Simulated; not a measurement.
# GaC (quartet): PBE0, B3LYP, r2SCAN0 over a scan of the distance C1–Ga2, cc-pVDZ

Aim: run GaC (quartet) with these functionals over a scan of the distance C1–Ga2, and hold them against the top wave-function level at the same points.

Method: cc-pVDZ, all electrons in the functionals; program: unnamed code, Gaussian basis.

The runs, in order: PBE0, B3LYP, r2SCAN0, at 1.630 Å; 1.834 Å; 2.002 Å; 2.248 Å; 2.490 Å; 2.751 Å; 3.159 Å; 3.660 Å; 4.367 Å; 5.405 Å; 6.847 Å.

21 further runs of the same task are left out: 2 for a known fault of the program, 15 that didn't finish, 4 set aside as unsound or not needed.

## 1. The system

The geometry derives from a PBE0/def2-TZVP stationary point (not a proven minimum). One bond is set to the value named and the two fragments are kept rigid. No spin-orbit coupling is included. The filled d shell of Ga may be among the frozen orbitals whatever the setting's name suggests; the logs give the count.

2 atoms, charge 0, spin multiplicity 4.

Atoms are counted from 1 here; the program's logs count them from 0.

Bond lengths: C1–Ga2 2.002 Å.

No dispersion term is added. B3LYP takes the VWN-RPA correlation.

The geometry shown and the zero of energy belong to the point 2.002 Å. The yardstick, FCI, and other wave-function levels (R restricted, U unrestricted, valence and pair active spaces) come from earlier runs.

## 2. PBE0, 1.630 Å

in.yaml

```yaml
crystal:
  periodic: [false, false, false]
  atoms:
    - {symbol: C, position_ang: [0.000000, 0.000000, 0.000000]}
    - {symbol: Ga, position_ang: [0.000000, 0.000000, 1.630000]}
basis:
  gaussian: {orbitals: cc-pVDZ}
magnetization: {spin_polarized: true, initial_magnetization: 3}
hamiltonian: {xc: {name: PBE0}}
output: {forces: true, orbitals: {seedname: orbitals}}
```

On the command line:

```bash
> dft run in.yaml --threads 1 --pin off --events-out ev --progress --plain --max-ram 2393MiB
```

The program printed, shortened:

```text
Functional definition: PBE0
  name "PBE0"
  cite "Adamo & Barone, J. Chem. Phys. 110, 6158 (1999) doi:10.1063/1.478522"
  cite "Perdew, Burke & Ernzerhof, Phys. Rev. Lett. 77, 3865 (1996) doi:10.1103/PhysRevLett.77.3865"
  parent pbe
[...]
457 factors; integrals over basis functions are off by at most 7.1e-4 eV
[...]
mean field -53399.22134083 eV, -1962.3851889832 hartree, gradient 4.6e-5 eV, S^2 3.754311; 0 other end points of the search recorded, 0 dependent functions left out
[...]
reference -53399.22136241 eV, -1962.3851897764 hartree; 20, 17 occupied and 21, 24 virtual orbitals, 457 factors
Total energy: -53399.22136241 eV, -1962.3851897764 hartree
Atom 0 at     0.000000     0.000000     0.000000 Å, force     0.000000     0.000000   -10.580885 eV/Å
Atom 1 at     0.000000     0.000000     1.630000 Å, force    -0.000000    -0.000000    10.580885 eV/Å
Dipole moment:    -0.000000     0.000000     0.215449 e Å
```

Wall time 1.2 s (1 thread of Arm Neoverse V2, shared host).

From the report: ⟨S²⟩ of the determinant 3.754 (pure quartet: 3.75).

## 3. PBE0, 1.834 Å

in.yaml

```yaml
crystal:
  periodic: [false, false, false]
  atoms:
    - {symbol: C, position_ang: [0.000000, 0.000000, 0.000000]}
    - {symbol: Ga, position_ang: [0.000000, 0.000000, 1.834000]}
basis:
  gaussian: {orbitals: cc-pVDZ}
magnetization: {spin_polarized: true, initial_magnetization: 3}
hamiltonian: {xc: {name: PBE0}}
output: {orbitals: {seedname: orbitals}}
```

Launched as before.

The program printed, shortened:

```text
Functional definition: PBE0
  name "PBE0"
  cite "Adamo & Barone, J. Chem. Phys. 110, 6158 (1999) doi:10.1063/1.478522"
  cite "Perdew, Burke & Ernzerhof, Phys. Rev. Lett. 77, 3865 (1996) doi:10.1103/PhysRevLett.77.3865"
  parent pbe
[...]
457 factors; integrals over basis functions are off by at most 5.8e-4 eV
[...]
mean field -53400.48983521 eV, -1962.4318052917 hartree, gradient 4.1e-5 eV, S^2 3.754260; 0 other end points of the search recorded, 0 dependent functions left out
reference -53400.48985671 eV, -1962.4318060819 hartree; 20, 17 occupied and 21, 24 virtual orbitals, 457 factors
Total energy: -53400.48985671 eV, -1962.4318060819 hartree
```

It took 0.99 s on 1 thread of Arm Neoverse V2, shared host.

From the report: ⟨S²⟩ of the determinant 3.754 (pure quartet: 3.75).

## 4. PBE0, 2.002 Å

in.yaml

```yaml
crystal:
  periodic: [false, false, false]
  atoms:
    - {symbol: C, position_ang: [0.000000, 0.000000, 0.000000]}
    - {symbol: Ga, position_ang: [0.000000, 0.000000, 2.001600]}
basis:
  gaussian: {orbitals: cc-pVDZ}
magnetization: {spin_polarized: true, initial_magnetization: 3}
hamiltonian: {xc: {name: PBE0}}
output: {forces: true, orbitals: {seedname: orbitals}}
```

Launched as before.

The program printed, shortened:

```text
Functional definition: PBE0
  name "PBE0"
  cite "Adamo & Barone, J. Chem. Phys. 110, 6158 (1999) doi:10.1063/1.478522"
  cite "Perdew, Burke & Ernzerhof, Phys. Rev. Lett. 77, 3865 (1996) doi:10.1103/PhysRevLett.77.3865"
  parent pbe
[...]
457 factors; integrals over basis functions are off by at most 5.1e-4 eV
[...]
mean field -53400.71560583 eV, -1962.4401022092 hartree, gradient 3.2e-5 eV, S^2 3.754121; 0 other end points of the search recorded, 0 dependent functions left out
[...]
reference -53400.71562759 eV, -1962.4401030087 hartree; 20, 17 occupied and 21, 24 virtual orbitals, 457 factors
Total energy: -53400.71562759 eV, -1962.4401030087 hartree
Atom 0 at     0.000000     0.000000     0.000000 Å, force    -0.000000     0.000000    -0.099005 eV/Å
Atom 1 at     0.000000     0.000000     2.001600 Å, force    -0.000000    -0.000000     0.099005 eV/Å
Dipole moment:     0.000000    -0.000000     0.396004 e Å
```

Wall time 1.2 s (1 thread of Arm Neoverse V2, shared host).

From the report: ⟨S²⟩ of the determinant 3.754 (pure quartet: 3.75).

## 5. PBE0, 2.248 Å

in.yaml: that of step 4 with these lines changed.

```diff
@@ -4,3 +4,3 @@
     - {symbol: C, position_ang: [0.000000, 0.000000, 0.000000]}
-    - {symbol: Ga, position_ang: [0.000000, 0.000000, 2.001600]}
+    - {symbol: Ga, position_ang: [0.000000, 0.000000, 2.248000]}
 basis:
```

The command is unchanged.

The program printed, shortened:

```text
Functional definition: PBE0
  name "PBE0"
  cite "Adamo & Barone, J. Chem. Phys. 110, 6158 (1999) doi:10.1063/1.478522"
  cite "Perdew, Burke & Ernzerhof, Phys. Rev. Lett. 77, 3865 (1996) doi:10.1103/PhysRevLett.77.3865"
  parent pbe
[...]
457 factors; integrals over basis functions are off by at most 5.1e-4 eV
[...]
mean field -53400.49129147 eV, -1962.4318588086 hartree, gradient 5.2e-5 eV, S^2 3.753744; 0 other end points of the search recorded, 0 dependent functions left out
[...]
reference -53400.49131376 eV, -1962.4318596276 hartree; 20, 17 occupied and 21, 24 virtual orbitals, 457 factors
Total energy: -53400.49131376 eV, -1962.4318596276 hartree
Atom 0 at     0.000000     0.000000     0.000000 Å, force    -0.000000     0.000000     1.598625 eV/Å
Atom 1 at     0.000000     0.000000     2.248000 Å, force     0.000000    -0.000000    -1.598625 eV/Å
Dipole moment:     0.000000    -0.000000     0.579643 e Å
```

Run time: 1.2 s. Hardware: 1 thread of Arm Neoverse V2, shared host.

From the report: ⟨S²⟩ of the determinant 3.754 (pure quartet: 3.75).

From 2.002 Å: +0.224 eV.

## 6. PBE0, 2.490 Å

in.yaml

```yaml
crystal:
  periodic: [false, false, false]
  atoms:
    - {symbol: C, position_ang: [0.000000, 0.000000, 0.000000]}
    - {symbol: Ga, position_ang: [0.000000, 0.000000, 2.490000]}
basis:
  gaussian: {orbitals: cc-pVDZ}
magnetization: {spin_polarized: true, initial_magnetization: 3}
hamiltonian: {xc: {name: PBE0}}
output: {orbitals: {seedname: orbitals}}
```

Launched as before.

The program printed, shortened:

```text
Functional definition: PBE0
  name "PBE0"
  cite "Adamo & Barone, J. Chem. Phys. 110, 6158 (1999) doi:10.1063/1.478522"
  cite "Perdew, Burke & Ernzerhof, Phys. Rev. Lett. 77, 3865 (1996) doi:10.1103/PhysRevLett.77.3865"
  parent pbe
[...]
457 factors; integrals over basis functions are off by at most 6.2e-4 eV
[...]
mean field -53400.03701714 eV, -1962.4151645348 hartree, gradient 1.9e-5 eV, S^2 3.753306; 0 other end points of the search recorded, 0 dependent functions left out
reference -53400.03703998 eV, -1962.4151653740 hartree; 20, 17 occupied and 21, 24 virtual orbitals, 457 factors
Total energy: -53400.03703998 eV, -1962.4151653740 hartree
```

Wall time 0.99 s (1 thread of Arm Neoverse V2, shared host).

From the report: ⟨S²⟩ of the determinant 3.753 (pure quartet: 3.75).

From 2.002 Å: +0.679 eV.

## 7. PBE0, 2.751 Å

in.yaml

```yaml
crystal:
  periodic: [false, false, false]
  atoms:
    - {symbol: C, position_ang: [0.000000, 0.000000, 0.000000]}
    - {symbol: Ga, position_ang: [0.000000, 0.000000, 2.751000]}
basis:
  gaussian: {orbitals: cc-pVDZ}
magnetization: {spin_polarized: true, initial_magnetization: 3}
hamiltonian: {xc: {name: PBE0}}
output: {forces: true, orbitals: {seedname: orbitals}}
```

Launched as before.

The program printed, shortened:

```text
Functional definition: PBE0
  name "PBE0"
  cite "Adamo & Barone, J. Chem. Phys. 110, 6158 (1999) doi:10.1063/1.478522"
  cite "Perdew, Burke & Ernzerhof, Phys. Rev. Lett. 77, 3865 (1996) doi:10.1103/PhysRevLett.77.3865"
  parent pbe
[...]
457 factors; integrals over basis functions are off by at most 5.5e-4 eV
[...]
mean field -53399.50667837 eV, -1962.3956749443 hartree, gradient 2.8e-5 eV, S^2 3.752983; 2 other end points of the search recorded, 0 dependent functions left out
[...]
reference -53399.50670181 eV, -1962.3956758057 hartree; 20, 17 occupied and 21, 24 virtual orbitals, 457 factors
Total energy: -53399.50670181 eV, -1962.3956758057 hartree
Atom 0 at     0.000000     0.000000     0.000000 Å, force    -0.000000    -0.000000     1.974920 eV/Å
Atom 1 at     0.000000     0.000000     2.751000 Å, force     0.000000     0.000000    -1.974920 eV/Å
Dipole moment:    -0.000000    -0.000000     0.940858 e Å
```

Run time: 1.3 s. Hardware: 1 thread of Arm Neoverse V2, shared host.

From the report: ⟨S²⟩ of the determinant 3.753 (pure quartet: 3.75).

From 2.002 Å: +1.209 eV.

The fields below are evaluated on a grid from the run's orbitals.

Frontier orbitals at PBE0/cc-pVDZ (alpha spin), with the share of their density that lies nearest to each atom:

```tsv
orbital	energy (eV)	lies on
HOMO	-5.42	C1 89 %; Ga2 11 %
LUMO	-2.29	Ga2 87 %; C1 13 %
```

ELF in a plane through or near 2 of the atoms.

Values, 10 rows by 14 columns:
```
0.00 0.00 0.00 0.00 0.00 0.00 0.00 0.00 0.01 0.02 0.02 0.01 0.00 0.00
0.00 0.00 0.01 0.06 0.15 0.15 0.09 0.05 0.13 0.31 0.39 0.26 0.06 0.01
0.00 0.00 0.07 0.30 0.49 0.46 0.25 0.15 0.33 0.51 0.71 0.76 0.37 0.04
0.00 0.03 0.27 0.68 0.83 0.80 0.52 0.29 0.27 0.22 0.38 0.79 0.86 0.26
0.00 0.07 0.44 0.80 0.55 0.62 0.70 0.29 0.20 0.67 0.31 0.57 0.95 0.52
0.00 0.07 0.46 0.80 0.38 0.31 0.72 0.29 0.31 0.30 0.46 0.52 0.95 0.57
0.00 0.05 0.37 0.77 0.86 0.83 0.63 0.30 0.19 0.30 0.24 0.66 0.93 0.40
0.00 0.01 0.16 0.51 0.71 0.67 0.38 0.24 0.33 0.36 0.57 0.87 0.68 0.12
0.00 0.00 0.04 0.20 0.36 0.35 0.19 0.11 0.27 0.51 0.68 0.61 0.23 0.02
0.00 0.00 0.00 0.01 0.03 0.04 0.03 0.02 0.04 0.09 0.11 0.06 0.01 0.00
```
The map spans 8.0 Å across and 5.2 Å up, centred on the molecule. Atoms in the plane (x, y in Å): C1 (-1.4, 0.0), Ga2 (1.4, 0.0).

On the surface of density 0.002 e/bohr³ the electrostatic potential runs from -1.38 V near C1 to 2.09 V near Ga2.

The spin density lies nearest to C1 83 %; Ga2 17 %.

## 8. PBE0, 3.159 Å

in.yaml: that of step 7 with these lines changed.

```diff
@@ -4,3 +4,3 @@
     - {symbol: C, position_ang: [0.000000, 0.000000, 0.000000]}
-    - {symbol: Ga, position_ang: [0.000000, 0.000000, 2.751000]}
+    - {symbol: Ga, position_ang: [0.000000, 0.000000, 3.159000]}
 basis:
```

Launched as before.

The program printed, shortened:

```text
Functional definition: PBE0
  name "PBE0"
  cite "Adamo & Barone, J. Chem. Phys. 110, 6158 (1999) doi:10.1063/1.478522"
  cite "Perdew, Burke & Ernzerhof, Phys. Rev. Lett. 77, 3865 (1996) doi:10.1103/PhysRevLett.77.3865"
  parent pbe
[...]
457 factors; integrals over basis functions are off by at most 4.8e-4 eV
[...]
mean field -53398.78762322 eV, -1962.3692501550 hartree, gradient 3.0e-5 eV, S^2 3.753285; 4 other end points of the search recorded, 0 dependent functions left out
[...]
reference -53398.78764711 eV, -1962.3692510330 hartree; 20, 17 occupied and 21, 24 virtual orbitals, 457 factors
Total energy: -53398.78764711 eV, -1962.3692510330 hartree
Atom 0 at     0.000000     0.000000     0.000000 Å, force     0.000000    -0.000000     1.504985 eV/Å
Atom 1 at     0.000000     0.000000     3.159000 Å, force    -0.000000     0.000000    -1.504985 eV/Å
Dipole moment:    -0.000000    -0.000000     1.129346 e Å
```

Wall time 1.6 s (1 thread of Arm Neoverse V2, shared host).

From the report: ⟨S²⟩ of the determinant 3.753 (pure quartet: 3.75).

From 2.002 Å: +1.928 eV.

Orbitals, density, ELF and potential are computed afterwards from the orbital file.

Frontier orbitals at PBE0/cc-pVDZ (alpha spin), with the share of their density that lies nearest to each atom:

```tsv
orbital	energy (eV)	lies on
HOMO	-5.08	C1 93 %; Ga2 7 %
LUMO	-2.60	Ga2 91 %; C1 9 %
```

ELF in a plane through or near 2 of the atoms.

Values, 10 rows by 14 columns:
```
0.00 0.00 0.00 0.00 0.00 0.00 0.00 0.00 0.01 0.01 0.01 0.01 0.00 0.00
0.00 0.00 0.01 0.10 0.16 0.12 0.06 0.05 0.11 0.22 0.30 0.24 0.06 0.01
0.00 0.00 0.07 0.39 0.54 0.43 0.20 0.16 0.36 0.45 0.60 0.72 0.34 0.06
0.00 0.02 0.24 0.74 0.87 0.78 0.42 0.35 0.32 0.23 0.31 0.66 0.84 0.28
0.00 0.04 0.35 0.78 0.44 0.70 0.57 0.38 0.18 0.64 0.44 0.43 0.94 0.54
0.00 0.05 0.36 0.70 0.75 0.35 0.59 0.38 0.18 0.65 0.61 0.37 0.94 0.58
0.00 0.03 0.31 0.80 0.87 0.82 0.52 0.38 0.25 0.27 0.22 0.53 0.92 0.43
0.00 0.01 0.15 0.61 0.76 0.65 0.31 0.26 0.40 0.34 0.46 0.79 0.63 0.14
0.00 0.00 0.04 0.28 0.41 0.31 0.15 0.11 0.28 0.43 0.57 0.58 0.21 0.03
0.00 0.00 0.00 0.01 0.03 0.03 0.02 0.02 0.03 0.05 0.07 0.05 0.01 0.00
```
The map spans 8.4 Å across and 5.2 Å up, centred on the molecule. Atoms in the plane (x, y in Å): C1 (-1.6, 0.0), Ga2 (1.6, 0.0).

On the surface of density 0.002 e/bohr³ the electrostatic potential runs from -1.58 V near C1 to 2.46 V near Ga2.

The spin density lies nearest to C1 82 %; Ga2 18 %.

## 9. PBE0, 3.660 Å

in.yaml

```yaml
crystal:
  periodic: [false, false, false]
  atoms:
    - {symbol: C, position_ang: [0.000000, 0.000000, 0.000000]}
    - {symbol: Ga, position_ang: [0.000000, 0.000000, 3.660000]}
basis:
  gaussian: {orbitals: cc-pVDZ}
magnetization: {spin_polarized: true, initial_magnetization: 3}
hamiltonian: {xc: {name: PBE0}}
output: {orbitals: {seedname: orbitals}}
```

The command is unchanged.

The program printed, shortened:

```text
Functional definition: PBE0
  name "PBE0"
  cite "Adamo & Barone, J. Chem. Phys. 110, 6158 (1999) doi:10.1063/1.478522"
  cite "Perdew, Burke & Ernzerhof, Phys. Rev. Lett. 77, 3865 (1996) doi:10.1103/PhysRevLett.77.3865"
  parent pbe
[...]
457 factors; integrals over basis functions are off by at most 5.3e-4 eV
[...]
mean field -53398.21734296 eV, -1962.3482927422 hartree, gradient 6.5e-6 eV, S^2 3.754300; 2 other end points of the search recorded, 0 dependent functions left out
reference -53398.21736696 eV, -1962.3482936240 hartree; 20, 17 occupied and 21, 24 virtual orbitals, 457 factors
Total energy: -53398.21736696 eV, -1962.3482936240 hartree
```

Wall time 1.7 s (1 thread of Arm Neoverse V2, shared host).

From the report: ⟨S²⟩ of the determinant 3.754 (pure quartet: 3.75).

From 2.002 Å: +2.498 eV.

## 10. PBE0, 4.367 Å

in.yaml: that of step 9 with these lines changed.

```diff
@@ -4,3 +4,3 @@
     - {symbol: C, position_ang: [0.000000, 0.000000, 0.000000]}
-    - {symbol: Ga, position_ang: [0.000000, 0.000000, 3.660000]}
+    - {symbol: Ga, position_ang: [0.000000, 0.000000, 4.367000]}
 basis:
```

Launched as before.

The program printed, shortened:

```text
Functional definition: PBE0
  name "PBE0"
  cite "Adamo & Barone, J. Chem. Phys. 110, 6158 (1999) doi:10.1063/1.478522"
  cite "Perdew, Burke & Ernzerhof, Phys. Rev. Lett. 77, 3865 (1996) doi:10.1103/PhysRevLett.77.3865"
  parent pbe
[...]
457 factors; integrals over basis functions are off by at most 3.3e-4 eV
[...]
mean field -53397.83096452 eV, -1962.3340935964 hartree, gradient 3.8e-6 eV, S^2 3.754296; 5 other end points of the search recorded, 0 dependent functions left out
reference -53397.83098968 eV, -1962.3340945208 hartree; 20, 17 occupied and 21, 24 virtual orbitals, 457 factors
Total energy: -53397.83098968 eV, -1962.3340945208 hartree
```

Run time: 3.4 s. Hardware: 1 thread of Arm Neoverse V2, shared host.

From the report: ⟨S²⟩ of the determinant 3.754 (pure quartet: 3.75).

From 2.002 Å: +2.885 eV.

The fields below are evaluated on a grid from the run's orbitals.

Frontier orbitals at PBE0/cc-pVDZ (alpha spin), with the share of their density that lies nearest to each atom:

```tsv
orbital	energy (eV)	lies on
HOMO-1	-5.71	C1 100 %
HOMO	-4.44	Ga2 72 %; C1 28 %
LUMO	-2.61	C1 76 %; Ga2 24 %
```

ELF in a plane through or near 2 of the atoms.

Ten even steps from ' ' (0.00) to '@' (0.95):
```
                                                        
                                                        
            ..::::..          ................::....    
        ..::==++++--..      ..--====------==++++==--..  
        ..--++##**==::      ::==++++==----++****++==::  
        --++##%%%%**--..    ==**%%**==----==**%%%%##==::
        ==##%%@@@@%%++::  ..++%%%%++--::::--++##@@%%**--
        ==##%%@@@@%%++::  ..**@@##==::::::..==**@@@@##++
        --**##++++##++::  ..##@@**--::****::::**@@@@%%**
        --++==++::++==::  ..%%@@**----##====::++@@@@%%**
        --++--%%======::....%%@@**----**====::++@@@@%%**
        --**##::--##++::  ..##@@**--::####::::**@@@@%%**
        ==##%%@@@@%%++::  ..**@@##==::::--::==**@@@@##++
        ==##%%@@@@%%++::  ..++%%%%++--::::--++##@@%%**--
        --++##%%%%**--..    ==**%%**==----==**%%%%##==::
        ..--++##**==::      ::==++++==----++****++==::  
        ..::==++++--..      ..--====------==++++==--..  
            ..::::..          ................::....    
                                                        
                                                        
```
The map spans 9.6 Å across and 5.2 Å up, centred on the molecule. Atoms in the plane (x, y in Å): C1 (-2.2, 0.0), Ga2 (2.2, 0.0).

On the surface of density 0.002 e/bohr³ the electrostatic potential runs from -1.34 V near C1 to 2.60 V near Ga2.

The spin density lies nearest to C1 76 %; Ga2 24 %.

## 11. PBE0, 5.405 Å

in.yaml

```yaml
crystal:
  periodic: [false, false, false]
  atoms:
    - {symbol: C, position_ang: [0.000000, 0.000000, 0.000000]}
    - {symbol: Ga, position_ang: [0.000000, 0.000000, 5.405000]}
basis:
  gaussian: {orbitals: cc-pVDZ}
magnetization: {spin_polarized: true, initial_magnetization: 3}
hamiltonian: {xc: {name: PBE0}}
output: {forces: true, orbitals: {seedname: orbitals}}
```

Launched as before.

The program printed, shortened:

```text
Functional definition: PBE0
  name "PBE0"
  cite "Adamo & Barone, J. Chem. Phys. 110, 6158 (1999) doi:10.1063/1.478522"
  cite "Perdew, Burke & Ernzerhof, Phys. Rev. Lett. 77, 3865 (1996) doi:10.1103/PhysRevLett.77.3865"
  parent pbe
[...]
457 factors; integrals over basis functions are off by at most 4.0e-4 eV
[...]
mean field -53397.60817331 eV, -1962.3259061705 hartree, gradient 8.7e-6 eV, S^2 3.754631; 7 other end points of the search recorded, 0 dependent functions left out
[...]
reference -53397.60819893 eV, -1962.3259071120 hartree; 20, 17 occupied and 21, 24 virtual orbitals, 457 factors
Total energy: -53397.60819893 eV, -1962.3259071120 hartree
Atom 0 at     0.000000     0.000000     0.000000 Å, force    -0.000000     0.000000     0.118443 eV/Å
Atom 1 at     0.000000     0.000000     5.405000 Å, force     0.000000    -0.000000    -0.118443 eV/Å
Dipole moment:     0.000000    -0.000000     0.724866 e Å
```

Run time: 4.6 s. Hardware: 1 thread of Arm Neoverse V2, shared host.

From the report: ⟨S²⟩ of the determinant 3.755 (pure quartet: 3.75).

From 2.002 Å: +3.107 eV.

(Part 1 of 3 ends here.)
